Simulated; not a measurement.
# HgTe: a listed cell, distorted in several ways

Aim: see how energy, forces, stress and gap of HgTe answer to random distortions, further strains and shifts, distortions that keep the symmetry. Nothing is relaxed unless a step says so.

Computed with an electronic-structure code (DFT PBE, scalar-relativistic, plane waves, PAW, unless a step's input says otherwise).

**1. The structure to begin with**

The structure is orthorhombic, space group Cmcm (No. 63). The conventional cell has a = 5.985 Å, b = 6.934 Å, c = 5.798 Å, α = 90.00°, β = 90.00°, γ = 90.00°. Hg (site symmetry m2m) is surrounded by 5 Te at 3.02 to 3.06 Å. Te (site symmetry m2m) has 5 Hg at 3.02 to 3.06 Å as nearest neighbours.

As a file:

```
Hg Te
1.0
     2.99252   -3.46693    0.00000
     2.99252    3.46693    0.00000
     0.00000    0.00000    5.79816
Hg Te
2 2
Cartesian
  2.9925 1.0883 4.3486
  2.9925 -1.0883 1.4495
  2.9925 -1.9748 4.3486
  2.9925 1.9748 1.4495
```

The structure comes from the Materials Project (structure only).

**2. A change within a subgroup**

Against the listed cell: strain xx, yy, zz, yz, xz, xy = +1.6, +2.1, +7.8, +0.0, -1.7, +0.0 %; atoms moved by 0.03 Å root mean square, at most 0.04 Å.

The input, input.yaml:

```yaml
crystal:
  lattice:
    - [3.0404581384, -3.5393531468, -0.0498553499]
    - [3.0404581384, 3.5393531468, -0.0498553499]
    - [-0.0965972956, 0.0, 6.2530803982]
  atoms:
    - { symbol: Hg, position: [0.3438272822, 0.6561727178, 0.75] }
    - { symbol: Hg, position: [0.6511132134, 0.3488867866, 0.25] }
    - { symbol: Te, position: [0.7910405209, 0.2089594791, 0.75] }
    - { symbol: Te, position: [0.2140189835, 0.7859810165, 0.25] }
basis:
  ecutwfc: 420
kpoints:
  mp_grid: { grid: [8, 8, 6] }
hamiltonian:
  xc: pbe
scf:
  occupations: { method: gaussian, width: 0.1 }
output:
  forces: true
  stress: true
  eigenvalues: true
  populations: true
```

Launch:

```sh
> dft run input.yaml --threads 1 --pin off --max-ram 1331MiB --backend cpu --events-out ev --progress --plain --runs-dir out
```

What it wrote, cut to the lines that bear on the results:

```text
Warning: RAYON_NUM_THREADS=1 ignored (pool sized by the plan → 1); use --threads N
[...]
Pseudopotentials: kind: paw
Pseudopotential: Hg, paw, valence charge 20, recommended cutoff 420 eV (normal), Hg.paw
Pseudopotential: Te, paw, valence charge 16, recommended cutoff 420 eV (normal), Te.paw
Functional definition: PBE
[...]
Crystal: 4 atoms, lattice volume = 134.548 Å³
Basis set: ecut = 420 eV, 2631 PW (Γ), exchange–correlation on 64×64×90 points (8 copies of the dense FFT grid, shifted against one another)
Bands: 44, of which v1, the nominal top of the filled ones, is band 36 counted from 1 (35 counted from 0)
Symmetry: 2 space group operations
Space group: C2 (ITA 5), of the structure as read, at distance tolerance 5.1e-5 Å
k-points: 114 of 384 (time reversal used)
[...]
SCF iter   1: F=—  HF=-41586.593086 eV  |F-HF|=—  |Δ(HF+E_count)|=         —  Δρ=9.68e-4  dr2=1.09e-3  ethr=1.77e-3  ⟨swp⟩=7.1  Hψ=19546  notcnv=0  defer=52
[...]
SCF iter   6: F=-41586.594286 eV  HF=-41586.594286 eV  |F-HF|=2.68e-8  |Δ(HF+E_count)|=   4.15e-8  Δρ=6.37e-6  dr2=5.55e-8  ethr=1.39e-10  ⟨swp⟩=10.2  Hψ=24314  notcnv=0
[...]
SCF converged after 6 iterations
Free energy (F): -41586.594286 eV
[...]
E sigma→0 (E₀):  -41586.588871 eV
Entropy (-TS):   -0.010830 eV (-2.707 meV/atom)
Fermi energy:    8.349147 eV
[...]
--- Forces (eV/Å), atoms counted from 1 ---
  atom   1  Hg    -0.00000000    -0.06586479     0.00000000
  atom   2  Hg     0.00000000     0.03154171    -0.00000000
  atom   3  Te    -0.00000000     0.37541772     0.00000000
  atom   4  Te     0.00000000    -0.34108969    -0.00000000
[...]
--- Stress (GPa, compression-positive) ---
       -4.018543       0.000000       0.359981
        0.000000      -2.936380      -0.000000
        0.359981      -0.000000      -4.265260
  P = ⅓ Tr σ = -3.7401 GPa (-37.401 kbar)
--- Band table (eV; the first three rows and the last of 114) ---
[...]
--- Löwdin populations: 4 sites ---
  site symbol       q [e]
     0     Hg     19.2294
     1     Hg     19.2237
     2     Te     16.5890
     3     Te     16.5798
  spilling = 0.005251 (of n_electrons = 72.000000)
```

Run time: 31 s. Hardware: 1 thread of an x86-64 CPU, shared host; peak memory 0.77 GiB.

Site by site:

```csv
atom,Löwdin electrons
Hg1,19.23
Hg2,19.22
Te3,16.59
Te4,16.58
```

The Löwdin counts miss 0.38 of the 72 electrons, which the atomic orbitals do not span, so they are no charges.

**3. A change within the space group**

The change: strain xx, yy, zz, yz, xz, xy = -1.1, -0.8, -2.4, +0.0, +0.0, +0.0 %; atoms moved by 0.25 Å root mean square, at most 0.35 Å.

The input, input.yaml:

```yaml
crystal:
  lattice:
    - [2.9602885811, -3.4397829459, 0.0]
    - [2.9602885811, 3.4397829459, 0.0]
    - [0.0, 0.0, 5.6572617849]
  atoms:
    - { symbol: Hg, position: [0.3349807937, 0.6650192063, 0.75] }
    - { symbol: Hg, position: [0.6650192063, 0.3349807937, 0.25] }
    - { symbol: Te, position: [0.8351558843, 0.1648441157, 0.75] }
    - { symbol: Te, position: [0.1648441157, 0.8351558843, 0.25] }
basis:
  ecutwfc: 420
kpoints:
  mp_grid: { grid: [10, 10, 8] }
hamiltonian:
  xc: pbe
scf:
  occupations: { method: gaussian, width: 0.1 }
output:
  forces: true
  stress: true
  eigenvalues: true
```

Launch:

```sh
> dft run input.yaml --threads 1 --pin off --max-ram 1331MiB --backend cpu --events-out ev --progress --plain --runs-dir out
```

What it wrote, cut to the lines that bear on the results:

```text
Warning: RAYON_NUM_THREADS=1 ignored (pool sized by the plan → 1); use --threads N
[...]
[... 4 set-up lines as earlier in the session ...]
[...]
Crystal: 4 atoms, lattice volume = 115.213 Å³
Basis set: ecut = 420 eV, 2257 PW (Γ), exchange–correlation on 64×64×80 points (8 copies of the dense FFT grid, shifted against one another)
Bands: 44, of which v1, the nominal top of the filled ones, is band 36 counted from 1 (35 counted from 0)
Symmetry: 8 space group operations
Space group: Cmcm (ITA 63), of the structure as read, at distance tolerance 4.9e-5 Å
k-points: 155 of 800
[...]
SCF iter   1: F=—  HF=-41586.694701 eV  |F-HF|=—  |Δ(HF+E_count)|=         —  Δρ=1.37e-3  dr2=3.20e-3  ethr=1.77e-3  ⟨swp⟩=7.5  Hψ=27125  notcnv=0  defer=104
[...]
SCF iter   7: F=-41586.694370 eV  HF=-41586.694370 eV  |F-HF|=2.81e-9  |Δ(HF+E_count)|=   5.11e-8  Δρ=2.14e-6  dr2=6.47e-9  ethr=1.39e-10  ⟨swp⟩=10.2  Hψ=30006  notcnv=0
[...]
SCF converged after 7 iterations
Free energy (F): -41586.694370 eV
[...]
E sigma→0 (E₀):  -41586.690200 eV
Entropy (-TS):   -0.008340 eV (-2.085 meV/atom)
Fermi energy:    11.000155 eV
[...]
--- Forces (eV/Å), atoms counted from 1 ---
  atom   1  Hg     0.00000000    -0.09587646     0.00000000
  atom   2  Hg     0.00000000     0.09587646     0.00000000
  atom   3  Te     0.00000000     0.32423450     0.00000000
  atom   4  Te     0.00000000    -0.32423450     0.00000000
[...]
--- Stress (GPa, compression-positive) ---
        1.857651       0.000000       0.000000
        0.000000      -0.065442       0.000000
        0.000000       0.000000      -0.397306
  P = ⅓ Tr σ = 0.4650 GPa (4.650 kbar)
--- Band table (eV; the first three rows and the last of 155) ---
[...]
```

It took 21 s on 1 thread of an x86-64 CPU, shared host; peak memory 0.84 GiB.

**4. Random moves and strain, cell strained**

What differs from the listed cell: strain xx, yy, zz, yz, xz, xy = -3.3, -1.9, -3.6, -0.2, -0.2, -0.5 %; atoms moved by 0.06 Å root mean square, at most 0.09 Å.

The input, input.yaml:

```yaml
crystal:
  lattice:
    - [2.9108473778, -3.4148145415, 0.0006787703]
    - [2.876802135, 3.3854280148, -0.0105540797]
    - [-0.009566959, -0.0093930143, 5.5919745371]
  atoms:
    - { symbol: Hg, position: [0.3485522891, 0.6693690734, 0.7468007075] }
    - { symbol: Hg, position: [0.655171583, 0.350495885, 0.2551395642] }
    - { symbol: Te, position: [0.7846321902, 0.2152709015, 0.7474457401] }
    - { symbol: Te, position: [0.2116439377, 0.7648641401, 0.2506122635] }
basis:
  ecutwfc: 420
kpoints:
  mp_grid: { grid: [8, 8, 8] }
hamiltonian:
  xc: pbe
scf:
  occupations: { method: gaussian, width: 0.1 }
output:
  forces: true
  stress: true
  eigenvalues: true
  populations: true
```

Launch:

```sh
> dft run input.yaml --threads 1 --pin off --max-ram 1331MiB --backend cpu --events-out ev --progress --plain --runs-dir out
```

What it wrote, cut to the lines that bear on the results:

```text
Warning: RAYON_NUM_THREADS=1 ignored (pool sized by the plan → 1); use --threads N
[...]
[... 4 set-up lines as earlier in the session ...]
[...]
Crystal: 4 atoms, lattice volume = 110.039 Å³
Basis set: ecut = 420 eV, 2151 PW (Γ), exchange–correlation on 60×60×80 points (8 copies of the dense FFT grid, shifted against one another)
Bands: 44, of which v1, the nominal top of the filled ones, is band 36 counted from 1 (35 counted from 0)
Symmetry: 1 space group operations
Space group: P1 (ITA 1), of the structure as read, at distance tolerance 4.8e-5 Å
k-points: 260 of 512 (time reversal used)
[...]
SCF converged after 6 iterations
Free energy (F): -41586.647267 eV
[...]
E sigma→0 (E₀):  -41586.642107 eV
Entropy (-TS):   -0.010320 eV (-2.580 meV/atom)
Fermi energy:    11.760291 eV
[...]
--- Forces (eV/Å), atoms counted from 1 ---
  atom   1  Hg    -0.19908067    -0.02333399     0.12071013
  atom   2  Hg    -0.31845360    -0.13694388    -0.16493130
  atom   3  Te     0.13051996    -0.21063747     0.18560738
  atom   4  Te     0.38703844     0.37091934    -0.14138609
[...]
--- Stress (GPa, compression-positive) ---
        6.099163       0.026965       0.032793
        0.026965       3.622348      -0.235474
        0.032793      -0.235473       6.356695
  P = ⅓ Tr σ = 5.3594 GPa (53.594 kbar)
--- Band table (eV; the first three rows and the last of 260) ---
[...]
--- Löwdin populations: 4 sites ---
  site symbol       q [e]
     0     Hg     19.1316
     1     Hg     19.1242
     2     Te     16.6399
     3     Te     16.6208
  spilling = 0.006717 (of n_electrons = 72.000000)
```

Wall time 60 s (1 thread of an x86-64 CPU, shared host); peak memory 1.1 GiB.

Per atom:

```csv
atom,Löwdin electrons
Hg1,19.13
Hg2,19.12
Te3,16.64
Te4,16.62
```

The Löwdin counts miss 0.48 of the 72 electrons, which the atomic orbitals do not span, so they are no charges.

**5. Random moves and strain, cell strained**

What differs from the listed cell: strain xx, yy, zz, yz, xz, xy = +5.0, +3.7, +5.8, -1.7, +1.2, -3.0 %; atoms moved by 0.03 Å root mean square, at most 0.04 Å.

The input, input.yaml:

```yaml
crystal:
  lattice:
    - [3.2456131168, -3.6850155823, 0.0964672523]
    - [3.0375973768, 3.5054645023, -0.0218937037]
    - [0.0722450362, -0.09897454, 6.1370592767]
  atoms:
    - { symbol: Hg, position: [0.3380042145, 0.6565221342, 0.7484270864] }
    - { symbol: Hg, position: [0.6564667397, 0.3439108687, 0.2518367906] }
    - { symbol: Te, position: [0.7902280943, 0.2108579476, 0.754404848] }
    - { symbol: Te, position: [0.2152978385, 0.7887088207, 0.2453295504] }
basis:
  ecutwfc: 420
kpoints:
  mp_grid: { grid: [8, 8, 6] }
hamiltonian:
  xc: pbe
scf:
  occupations: { method: gaussian, width: 0.1 }
output:
  forces: true
  stress: true
  eigenvalues: true
  populations: true
```

Launch:

```sh
> dft run input.yaml --threads 1 --pin off --max-ram 1331MiB --backend cpu --events-out ev --progress --plain --runs-dir out
```

What it wrote, cut to the lines that bear on the results:

```text
Warning: RAYON_NUM_THREADS=1 ignored (pool sized by the plan → 1); use --threads N
[...]
[... 4 set-up lines as earlier in the session ...]
[...]
Crystal: 4 atoms, lattice volume = 138.465 Å³
Basis set: ecut = 420 eV, 2721 PW (Γ), exchange–correlation on 72×64×90 points (8 copies of the dense FFT grid, shifted against one another)
Bands: 44, of which v1, the nominal top of the filled ones, is band 36 counted from 1 (35 counted from 0)
[... 1 set-up line as earlier in the session ...]
Space group: P1 (ITA 1), of the structure as read, at distance tolerance 5.2e-5 Å
k-points: 196 of 384 (time reversal used)
[...]
SCF converged after 6 iterations
Free energy (F): -41586.473545 eV
[...]
E sigma→0 (E₀):  -41586.467333 eV
Entropy (-TS):   -0.012423 eV (-3.106 meV/atom)
Fermi energy:    7.924813 eV
[...]
--- Forces (eV/Å), atoms counted from 1 ---
  atom   1  Hg     0.01019437    -0.02595769     0.02145993
  atom   2  Hg     0.00563521     0.02453353    -0.02582319
  atom   3  Te    -0.01307282     0.34523581    -0.09780379
  atom   4  Te    -0.00276019    -0.34381222     0.10216710
[...]
--- Stress (GPa, compression-positive) ---
       -5.111058       0.718010      -0.281864
        0.718010      -3.251827       0.325920
       -0.281864       0.325920      -4.879876
  P = ⅓ Tr σ = -4.4143 GPa (-44.143 kbar)
--- Band table (eV; the first three rows and the last of 196) ---
[...]
--- Löwdin populations: 4 sites ---
  site symbol       q [e]
     0     Hg     19.2483
     1     Hg     19.2442
     2     Te     16.5734
     3     Te     16.5693
  spilling = 0.005066 (of n_electrons = 72.000000)
```

Wall time 56 s (1 thread of an x86-64 CPU, shared host); peak memory 1 GiB.

Site by site:

```csv
atom,Löwdin electrons
Hg1,19.25
Hg2,19.24
Te3,16.57
Te4,16.57
```

The Löwdin counts miss 0.36 of the 72 electrons, which the atomic orbitals do not span, so they are no charges.

Sizes of the forces (eV/Å): Hg1 0.04, Hg2 0.04, Te3 0.36, Te4 0.36.

**6. Summary of results**

| step | case | energy (meV/atom) | pressure (GPa) | largest force (eV/Å) | gap on the mesh (eV) |
| --- | --- | --- | --- | --- | --- |
| 2 | a change within a subgroup | +0.0 | -3.7 | 0.38 | 0.00 |
| 3 | a change within the space group | -25.3* | 0.5 | 0.32 | 0.00 |
| 4 | random moves and strain, cell strained | -13.3* | 5.4 | 0.55 | 0.00 |
| 5 | random moves and strain, cell strained | +30.4 | -4.4 | 0.36 | 0.00 |

Energies are counted from step 2, with the smearing taken to zero; a star marks another k mesh, which can shift energies by itself, so starred rows don't rank against the others. A gap of 0.00 means none on the mesh at this level.

In words: Among the distorted cells of the listed formula and level the largest force, 0.55 eV/Å, acts on Te4 in step 4. The pressure is 5.4 GPa in the smallest cell and -4.4 GPa in the largest; between them shape and moved atoms count too. The distorted cells of the listed formula and level show no gap on the mesh. Spin-orbit coupling is left out for Hg, Te.
